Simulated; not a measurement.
# AsH+ (doublet): from Hartree-Fock to the top rungs at distance As1–H2 = 5.241 Å, cc-pVTZ

How much of the correlation energy of AsH+ (doublet) does each wave-function method recover here?

The runs use an electronic-structure code, Gaussian basis; cc-pVTZ, core rule «outside noble gas», up to 14 orbitals frozen.

Plan: UHF; CCSD(T) on ROHF; CCSD(T) on UHF; BCCD(T) on ROHF; CISD; CCSDT(Q) on ROHF; CCSDT(Q) on UHF; CASSCF and MRCISD+Q, 3 electrons in 3 orbitals; CASSCF and NEVPT2, 3 electrons in 3 orbitals; CASSCF and MRCISD+Q, 5 electrons in 5 orbitals; CASSCF and NEVPT2, 5 electrons in 5 orbitals; Full CI; Full CI in the symmetry of the determinant.

16 further runs of the same task are left out: 13 that didn't finish, 3 set aside as unsound or not needed.

## (1) The geometry

The geometry derives from a PBE0/def2-TZVP stationary point (not a proven minimum). One bond is set to the value named and the two fragments are kept rigid. No spin-orbit coupling is included. The filled d shell of As may be among the frozen orbitals whatever the setting's name suggests; the logs give the count.

2 atoms, charge 1, spin multiplicity 2.

Atoms are counted from 1 here; the program's logs count them from 0.

No contacts short enough for the rule that draws bonds.

In the tables R marks a restricted open-shell determinant and U an unrestricted one; 'pair' is the active space of 3 electrons in 3 orbitals; 'valence' is the active space of 5 electrons in 5 orbitals; energies count from the table's Hartree-Fock row.

## (2) UHF

The input, in.yaml:

```yaml
crystal:
  periodic: [false, false, false]
  atoms:
    - {symbol: As, position_ang: [0.000000, 0.000000, 0.000000]}
    - {symbol: H, position_ang: [0.000000, 0.000000, 5.241000]}
basis:
  gaussian: {orbitals: cc-pVTZ}
total_charge: 1
magnetization: {spin_polarized: true, initial_magnetization: 1}
hamiltonian: {xc: hf}
output: {orbitals: {seedname: orbitals}}
```

Run with:

```
$ dft run in.yaml --threads 1 --pin off --events-out ev --progress --plain --max-ram 2393MiB
```

Standard output:

```text
Functional definition: HF
  name "HF"
  cite "Fock, Z. Phys. 61, 126 (1930) doi:10.1007/BF01340294"
  parent pbe
  exchange = exact_x
  correlation = 0
349 factors; integrals over basis functions are off by at most 2.3e-4 eV
mean field evaluation 1: about -60794.0871 eV, gradient 9.8e0 eV
mean field evaluation 2: about -60794.0891 eV, gradient 9.8e0 eV
mean field evaluation 4: about -60794.6425 eV, gradient 4.2e0 eV
mean field evaluation 8: about -60794.6430 eV, gradient 4.2e0 eV
mean field evaluation 16: about -60800.8505 eV, gradient 1.1e-5 eV
mean field evaluation 32: about -60800.8507 eV, gradient 7.9e-3 eV
mean field evaluation 64: about -60800.8509 eV, gradient 2.4e-2 eV
mean field evaluation 96: about -60800.4091 eV, gradient 1.3e0 eV
mean field evaluation 128: about -60800.4173 eV, gradient 1.3e-1 eV
mean field evaluation 160: about -60800.8512 eV, gradient 3.8e-6 eV
mean field -60800.85121653 eV, -2234.3900699103 hartree, gradient 3.8e-6 eV, S^2 1.759577; 6 other end points of the search recorded, 0 dependent functions left out
reference -60800.85121653 eV, -2234.3900699103 hartree; 17, 16 occupied and 40, 41 virtual orbitals, 349 factors
Total energy: -60800.85121653 eV, -2234.3900699103 hartree
```

Run time: 1.7 s. Hardware: 1 thread of Arm Neoverse V2, shared host.

From the report: ⟨S²⟩ of the determinant 1.760 (pure doublet: 0.75). The determinant is far from a pure spin state, so its energy mixes those of several spin states (harmless only where they are near-degenerate, as at dissociation).

## (3) CCSD(T) on ROHF

The input, in.yaml:

```yaml
crystal:
  periodic: [false, false, false]
  atoms:
    - {symbol: As, position_ang: [0.000000, 0.000000, 0.000000]}
    - {symbol: H, position_ang: [0.000000, 0.000000, 5.241000]}
basis:
  gaussian: {orbitals: cc-pVTZ}
total_charge: 1
magnetization: {spin_polarized: false, initial_magnetization: 1}
correlation: {method: ccsd_t, electrons: outside_noble_gas}
```

The command is unchanged.

Standard output (excerpt; [...] marks lines left out):

```text
Functional definition: HF
  name "HF"
  cite "Fock, Z. Phys. 61, 126 (1930) doi:10.1007/BF01340294"
  parent pbe
[...]
349 factors; integrals over basis functions are off by at most 2.3e-4 eV
[...]
mean field -60798.80123834 eV, -2234.3147346015 hartree, gradient 1.0e-6 eV, S^2 0.750000; 10 other end points of the search recorded, 0 dependent functions left out
[...]
determinant -60798.80123834 eV, -2234.3147346015 hartree, with singles and doubles -60801.54428658 eV, -2234.4155397648 hartree
determinant -60798.79961453 eV, -2234.3146749274 hartree, with singles and doubles -60801.54624900 eV, -2234.4156118823 hartree
determinant -60796.04865372 eV, -2234.2135789823 hartree, with singles and doubles -60801.10905984 eV, -2234.3995454771 hartree
determinant -60798.80123834 eV, -2234.3147346015 hartree, with singles and doubles -60801.53123938 eV, -2234.4150602890 hartree
[...]
determinant -60794.77967604 eV, -2234.1669449129 hartree, with singles and doubles -60801.21714669 eV, -2234.4035175957 hartree
determinant -60794.77967604 eV, -2234.1669449129 hartree, with singles and doubles -60802.73325781 eV, -2234.4592336515 hartree
unrestricted determinant -60800.85121653 eV, -2234.3900699103 hartree, S^2 1.7596
14 core orbitals not correlated: weight in the atoms' cores, before any rotation towards them, 1.000 or more for the frozen orbitals, at most 0.000 for the correlated occupied ones
reference -60796.04865372 eV, -2234.2135789823 hartree; 3, 2 occupied and 40, 41 virtual orbitals, 349 factors
second order -5.09771251 eV of doubles, -0.08308859 eV of singles
cycle   1  -6.68258005 eV  change   -7.9e-7 eV  update   3.6e-6
[...]
cycle   5  -6.68258087 eV  change   -8.9e-7 eV  update   1.5e-6
perturbative correction -0.10793879 eV, -0.0039666775 hartree
WARN: these amplitudes may be one of several solutions (largest doubles amplitude 0.12, level shift 9.53 eV)
Total energy: -60802.83917339 eV, -2234.4631259773 hartree
```

Run time: 9 s. Hardware: 1 thread of Arm Neoverse V2, shared host.

From the report: correlation -6.7905 eV; T1 0.533; largest double amplitude 0.12. The report flags that the cluster equations may have other roots.

## (4) CCSD(T) on UHF

in.yaml: that of step 3 with these lines changed.

```diff
@@ -8,3 +8,3 @@
 total_charge: 1
-magnetization: {spin_polarized: false, initial_magnetization: 1}
+magnetization: {spin_polarized: true, initial_magnetization: 1}
 correlation: {method: ccsd_t, electrons: outside_noble_gas}
```

The command is unchanged.

Standard output (excerpt; [...] marks lines left out):

```text
Functional definition: HF
  name "HF"
  cite "Fock, Z. Phys. 61, 126 (1930) doi:10.1007/BF01340294"
  parent pbe
[...]
349 factors; integrals over basis functions are off by at most 2.3e-4 eV
[...]
mean field -60800.85121653 eV, -2234.3900699103 hartree, gradient 2.1e-10 eV, S^2 1.759577; 18 other end points of the search recorded, 0 dependent functions left out
determinant -60800.85121653 eV, -2234.3900699103 hartree, with singles and doubles -60802.77488891 eV, -2234.4607635664 hartree
determinant -60800.85049589 eV, -2234.3900434273 hartree, with singles and doubles -60802.77368960 eV, -2234.4607194927 hartree
determinant -60800.41829925 eV, -2234.3741604938 hartree, with singles and doubles -60802.38812107 eV, -2234.4465501106 hartree
determinant -60800.41754303 eV, -2234.3741327031 hartree, with singles and doubles -60802.38713649 eV, -2234.4465139276 hartree
[...]
determinant -60800.85049589 eV, -2234.3900434273 hartree, with singles and doubles -60802.74940974 eV, -2234.4598272243 hartree
determinant -60800.41829925 eV, -2234.3741604938 hartree, with singles and doubles -60802.37148588 eV, -2234.4459387786 hartree
determinant -60800.41754303 eV, -2234.3741327031 hartree, with singles and doubles -60802.37083336 eV, -2234.4459147989 hartree
determinant -60800.41730562 eV, -2234.3741239784 hartree, with singles and doubles -60802.37061345 eV, -2234.4459067171 hartree
14 core orbitals not correlated: weight in the atoms' cores, before any rotation towards them, 1.000 or more for the frozen orbitals, at most 0.000 for the correlated occupied ones
reference -60800.85121653 eV, -2234.3900699103 hartree; 3, 2 occupied and 40, 41 virtual orbitals, 349 factors
second order -1.47005629 eV of doubles, -0.00000000 eV of singles
cycle   1  -1.89880965 eV  change   -6.1e-8 eV  update   2.0e-6
perturbative correction -0.04570233 eV, -0.0016795297 hartree
Total energy: -60802.79572851 eV, -2234.4615294074 hartree
```

It took 9 s on 1 thread of Arm Neoverse V2, shared host.

From the report: ⟨S²⟩ of the determinant 1.760 (pure doublet: 0.75); correlation -1.9445 eV; T1 0.007; largest double amplitude 0.10. The determinant is far from a pure spin state, so its energy mixes those of several spin states (harmless only where they are near-degenerate, as at dissociation).

## (5) BCCD(T) on ROHF

in.yaml: that of step 4 with these lines changed.

```diff
@@ -8,3 +8,3 @@
 total_charge: 1
-magnetization: {spin_polarized: true, initial_magnetization: 1}
-correlation: {method: ccsd_t, electrons: outside_noble_gas}
+magnetization: {spin_polarized: false, initial_magnetization: 1}
+correlation: {method: bccd_t, electrons: outside_noble_gas}
```

Same command.

Standard output (excerpt; [...] marks lines left out):

```text
Functional definition: HF
  name "HF"
  cite "Fock, Z. Phys. 61, 126 (1930) doi:10.1007/BF01340294"
  parent pbe
[...]
349 factors; integrals over basis functions are off by at most 2.3e-4 eV
[...]
mean field -60798.80123834 eV, -2234.3147346015 hartree, gradient 1.0e-6 eV, S^2 0.750000; 10 other end points of the search recorded, 0 dependent functions left out
[...]
determinant -60798.80123834 eV, -2234.3147346015 hartree, with singles and doubles -60801.54428658 eV, -2234.4155397648 hartree
determinant -60798.79961453 eV, -2234.3146749274 hartree, with singles and doubles -60801.54624900 eV, -2234.4156118823 hartree
determinant -60796.04865372 eV, -2234.2135789823 hartree, with singles and doubles -60801.10905984 eV, -2234.3995454771 hartree
determinant -60798.80123834 eV, -2234.3147346015 hartree, with singles and doubles -60801.53123938 eV, -2234.4150602890 hartree
[...]
determinant -60794.77967604 eV, -2234.1669449129 hartree, with singles and doubles -60801.21714669 eV, -2234.4035175957 hartree
determinant -60794.77967604 eV, -2234.1669449129 hartree, with singles and doubles -60802.73325781 eV, -2234.4592336515 hartree
unrestricted determinant -60800.85121653 eV, -2234.3900699103 hartree, S^2 1.7596
14 core orbitals not correlated: weight in the atoms' cores, before any rotation towards them, 1.000 or more for the frozen orbitals, at most 0.000 for the correlated occupied ones
reference -60796.04865372 eV, -2234.2135789823 hartree; 3, 2 occupied and 40, 41 virtual orbitals, 349 factors
second order -5.09771251 eV of doubles, -0.08308859 eV of singles
cycle   1  -7.06771068 eV  change   -3.9e-1 eV  update   8.5e-2
[...]
cycle  23  -6.68594513 eV  change    1.7e-6 eV  update   1.2e-6
perturbative correction -0.04701913 eV, -0.0017279210 hartree
WARN: these amplitudes may be one of several solutions (largest doubles amplitude 0.10, level shift 9.53 eV)
Total energy: -60802.78161798 eV, -2234.4610108551 hartree
```

It took 11 s on 1 thread of Arm Neoverse V2, shared host.

From the report: correlation -6.7330 eV; largest double amplitude 0.10. The report flags that the cluster equations may have other roots.

## (6) CISD

in.yaml: that of step 5 with these lines changed.

```diff
@@ -9,2 +9,2 @@
 magnetization: {spin_polarized: false, initial_magnetization: 1}
-correlation: {method: bccd_t, electrons: outside_noble_gas}
+correlation: {active_space: {ras: {orbitals: [2, 1, 40], electrons: 5, max_holes: 2, max_particles: 2}, fixed_orbitals: true}}
```

Same command.

Standard output (excerpt; [...] marks lines left out):

```text
Functional definition: HF
  name "HF"
  cite "Fock, Z. Phys. 61, 126 (1930) doi:10.1007/BF01340294"
  parent pbe
[...]
349 factors; integrals over basis functions are off by at most 2.3e-4 eV
[...]
mean field -60798.80123834 eV, -2234.3147346015 hartree, gradient 1.0e-6 eV, S^2 0.750000; 9 other end points of the search recorded, 0 dependent functions left out
reference -60798.80123834 eV, -2234.3147346015 hartree; 17, 16 occupied and 40, 41 virtual orbitals, 349 factors
state -60801.75425040 eV, -2234.4232557931 hartree
Total energy: -60801.75425040 eV, -2234.4232557931 hartree
```

It took 2.2 s on 1 thread of Arm Neoverse V2, shared host.

From the report: 4,184 determinants.

## (7) CCSDT(Q) on ROHF

in.yaml: that of step 6 with these lines changed.

```diff
@@ -9,2 +9,2 @@
 magnetization: {spin_polarized: false, initial_magnetization: 1}
-correlation: {active_space: {ras: {orbitals: [2, 1, 40], electrons: 5, max_holes: 2, max_particles: 2}, fixed_orbitals: true}}
+correlation: {method: ccsdt_q, electrons: outside_noble_gas}
```

The command is unchanged.

Standard output (excerpt; [...] marks lines left out):

```text
Functional definition: HF
  name "HF"
  cite "Fock, Z. Phys. 61, 126 (1930) doi:10.1007/BF01340294"
  parent pbe
[...]
490 factors; integrals over basis functions are off by at most 1.7e-7 eV
[...]
mean field -60798.80124005 eV, -2234.3147346642 hartree, gradient 1.0e-8 eV, S^2 0.750000; 10 other end points of the search recorded, 0 dependent functions left out
[...]
determinant -60798.80124005 eV, -2234.3147346642 hartree, with singles and doubles -60801.50911389 eV, -2234.4142471922 hartree
determinant -60798.79961532 eV, -2234.3146749564 hartree, with singles and doubles -60801.50877335 eV, -2234.4142346778 hartree
determinant -60796.04865476 eV, -2234.2135790205 hartree, with singles and doubles -60801.10372080 eV, -2234.3993492712 hartree
determinant -60796.04865476 eV, -2234.2135790205 hartree, with singles and doubles -60801.06368189 eV, -2234.3978778682 hartree
[...]
determinant -60794.77967697 eV, -2234.1669449468 hartree, with singles and doubles -60801.21715080 eV, -2234.4035177467 hartree
determinant -60794.77967697 eV, -2234.1669449468 hartree, with singles and doubles -60802.73326284 eV, -2234.4592338365 hartree
unrestricted determinant -60800.85121942 eV, -2234.3900700164 hartree, S^2 1.7596
14 core orbitals not correlated: weight in the atoms' cores, before any rotation towards them, 1.000 or more for the frozen orbitals, at most 0.000 for the correlated occupied ones
reference -60796.04865476 eV, -2234.2135790205 hartree; 3, 2 occupied and 40, 41 virtual orbitals, 490 factors
second order -5.09773094 eV of doubles, -0.08308879 eV of singles
cycle   1  -6.68258848 eV  change    2.6e-6 eV  update   2.3e-2
[...]
cycle  31  -6.74555419 eV  change    1.0e-7 eV  update   5.8e-8
perturbative correction -0.00201188 eV, -0.0000739352 hartree
WARN: these amplitudes may be one of several solutions (largest doubles amplitude 0.12, level shift 9.53 eV)
Total energy: -60802.79622083 eV, -2234.4615474999 hartree
```

It took 34 s on 1 thread of Arm Neoverse V2, shared host.

From the report: correlation -6.7476 eV; T1 0.531; largest double amplitude 0.12. The report flags that the cluster equations may have other roots.

## (8) CCSDT(Q) on UHF

in.yaml: that of step 7 with these lines changed.

```diff
@@ -8,3 +8,3 @@
 total_charge: 1
-magnetization: {spin_polarized: false, initial_magnetization: 1}
+magnetization: {spin_polarized: true, initial_magnetization: 1}
 correlation: {method: ccsdt_q, electrons: outside_noble_gas}
```

Same command.

Standard output (excerpt; [...] marks lines left out):

```text
Functional definition: HF
  name "HF"
  cite "Fock, Z. Phys. 61, 126 (1930) doi:10.1007/BF01340294"
  parent pbe
[...]
490 factors; integrals over basis functions are off by at most 1.7e-7 eV
[...]
mean field -60800.85121942 eV, -2234.3900700164 hartree, gradient 3.1e-10 eV, S^2 1.759577; 16 other end points of the search recorded, 0 dependent functions left out
determinant -60800.85121942 eV, -2234.3900700164 hartree, with singles and doubles -60802.77489661 eV, -2234.4607638495 hartree
determinant -60800.85049868 eV, -2234.3900435300 hartree, with singles and doubles -60802.77369027 eV, -2234.4607195172 hartree
determinant -60800.41830298 eV, -2234.3741606308 hartree, with singles and doubles -60802.38812927 eV, -2234.4465504117 hartree
determinant -60800.41754659 eV, -2234.3741328339 hartree, with singles and doubles -60802.38714962 eV, -2234.4465144102 hartree
[...]
determinant -60800.41830298 eV, -2234.3741606308 hartree, with singles and doubles -60802.37149360 eV, -2234.4459390622 hartree
determinant -60800.41754659 eV, -2234.3741328339 hartree, with singles and doubles -60802.37083985 eV, -2234.4459150373 hartree
determinant -60800.41730859 eV, -2234.3741240877 hartree, with singles and doubles -60802.37061951 eV, -2234.4459069399 hartree
14 core orbitals not correlated: weight in the atoms' cores, before any rotation towards them, 1.000 or more for the frozen orbitals, at most 0.000 for the correlated occupied ones
reference -60800.85121942 eV, -2234.3900700164 hartree; 3, 2 occupied and 40, 41 virtual orbitals, 490 factors
second order -1.47006144 eV of doubles, -0.00000000 eV of singles
cycle   1  -1.77494841 eV  change   -3.0e-1 eV  update   4.7e-2
[...]
cycle  19  -1.95710105 eV  change    1.6e-7 eV  update   3.5e-7
perturbative correction -0.00081177 eV, -0.0000298322 hartree
Total energy: -60802.80913224 eV, -2234.4620219856 hartree
```

Run time: 17 s. Hardware: 1 thread of Arm Neoverse V2, shared host.

From the report: ⟨S²⟩ of the determinant 1.760 (pure doublet: 0.75); correlation -1.9579 eV; T1 0.007; largest double amplitude 0.10. The determinant is far from a pure spin state, so its energy mixes those of several spin states (harmless only where they are near-degenerate, as at dissociation).

## (9) CASSCF and MRCISD+Q, 3 electrons in 3 orbitals

The input, in.yaml:

```yaml
crystal:
  periodic: [false, false, false]
  atoms:
    - {symbol: As, position_ang: [0.000000, 0.000000, 0.000000]}
    - {symbol: H, position_ang: [0.000000, 0.000000, 5.241000]}
basis:
  gaussian: {orbitals: cc-pVTZ}
total_charge: 1
magnetization: {spin_polarized: false, initial_magnetization: 1}
correlation: {method: fic_mrcisd_q, electrons: outside_noble_gas, active_space: {window: {electrons: 3, orbitals: 3}}}
```

The command is unchanged.

Standard output (excerpt; [...] marks lines left out):

```text
Functional definition: HF
  name "HF"
  cite "Fock, Z. Phys. 61, 126 (1930) doi:10.1007/BF01340294"
  parent pbe
[...]
349 factors; integrals over basis functions are off by at most 2.3e-4 eV
[...]
mean field -60798.80123834 eV, -2234.3147346015 hartree, gradient 2.7e-6 eV, S^2 0.750000; 9 other end points of the search recorded, 0 dependent functions left out
reference -60798.80123834 eV, -2234.3147346015 hartree; 17, 16 occupied and 40, 41 virtual orbitals, 349 factors
state -60800.73169040 eV, -2234.3856774061 hartree
contracted CI cycle   1: correlation 0.00000000 eV, 0.0000000000 hartree, residual 9.95e0 eV
contracted CI cycle   2: correlation -1.92886623 eV, -0.0708845265 hartree, residual 1.48e0 eV
contracted CI cycle   3: correlation -1.98213795 eV, -0.0728422262 hartree, residual 3.99e-1 eV
contracted CI cycle   4: correlation -1.98613827 eV, -0.0729892350 hartree, residual 9.46e-2 eV
contracted CI cycle   5: correlation -1.98630875 eV, -0.0729955004 hartree, residual 1.51e-2 eV
contracted CI cycle   6: correlation -1.98631227 eV, -0.0729956294 hartree, residual 5.11e-3 eV
contracted CI cycle   7: correlation -1.98631271 eV, -0.0729956456 hartree, residual 1.04e-3 eV
state -60800.73169040 eV, -2234.3856774061 hartree; corrected -60802.82218195 eV, -2234.4625015536 hartree
Total energy: -60802.82218195 eV, -2234.4625015536 hartree
```

Wall time 3.3 s (1 thread of Arm Neoverse V2, shared host).

From the report: 3 determinants; active occupations 1.00, 1.00, 1.00.

## (10) CASSCF and NEVPT2, 3 electrons in 3 orbitals

in.yaml: that of step 9 with these lines changed.

```diff
@@ -9,2 +9,2 @@
 magnetization: {spin_polarized: false, initial_magnetization: 1}
-correlation: {method: fic_mrcisd_q, electrons: outside_noble_gas, active_space: {window: {electrons: 3, orbitals: 3}}}
+correlation: {method: sc_nevpt2, electrons: outside_noble_gas, active_space: {window: {electrons: 3, orbitals: 3}}}
```

The command is unchanged.

Standard output (excerpt; [...] marks lines left out):

```text
Functional definition: HF
  name "HF"
  cite "Fock, Z. Phys. 61, 126 (1930) doi:10.1007/BF01340294"
  parent pbe
[...]
349 factors; integrals over basis functions are off by at most 2.3e-4 eV
[...]
mean field -60798.80123834 eV, -2234.3147346015 hartree, gradient 2.7e-6 eV, S^2 0.750000; 9 other end points of the search recorded, 0 dependent functions left out
reference -60798.80123834 eV, -2234.3147346015 hartree; 17, 16 occupied and 40, 41 virtual orbitals, 349 factors
state -60800.73169040 eV, -2234.3856774061 hartree
state -60800.73169040 eV, -2234.3856774061 hartree; corrected -60802.34485995 eV, -2234.4449602934 hartree
Total energy: -60802.34485995 eV, -2234.4449602934 hartree
```

Run time: 3.2 s. Hardware: 1 thread of Arm Neoverse V2, shared host.

From the report: 3 determinants; active occupations 1.00, 1.00, 1.00.

(Part 1 of 2 ends here.)
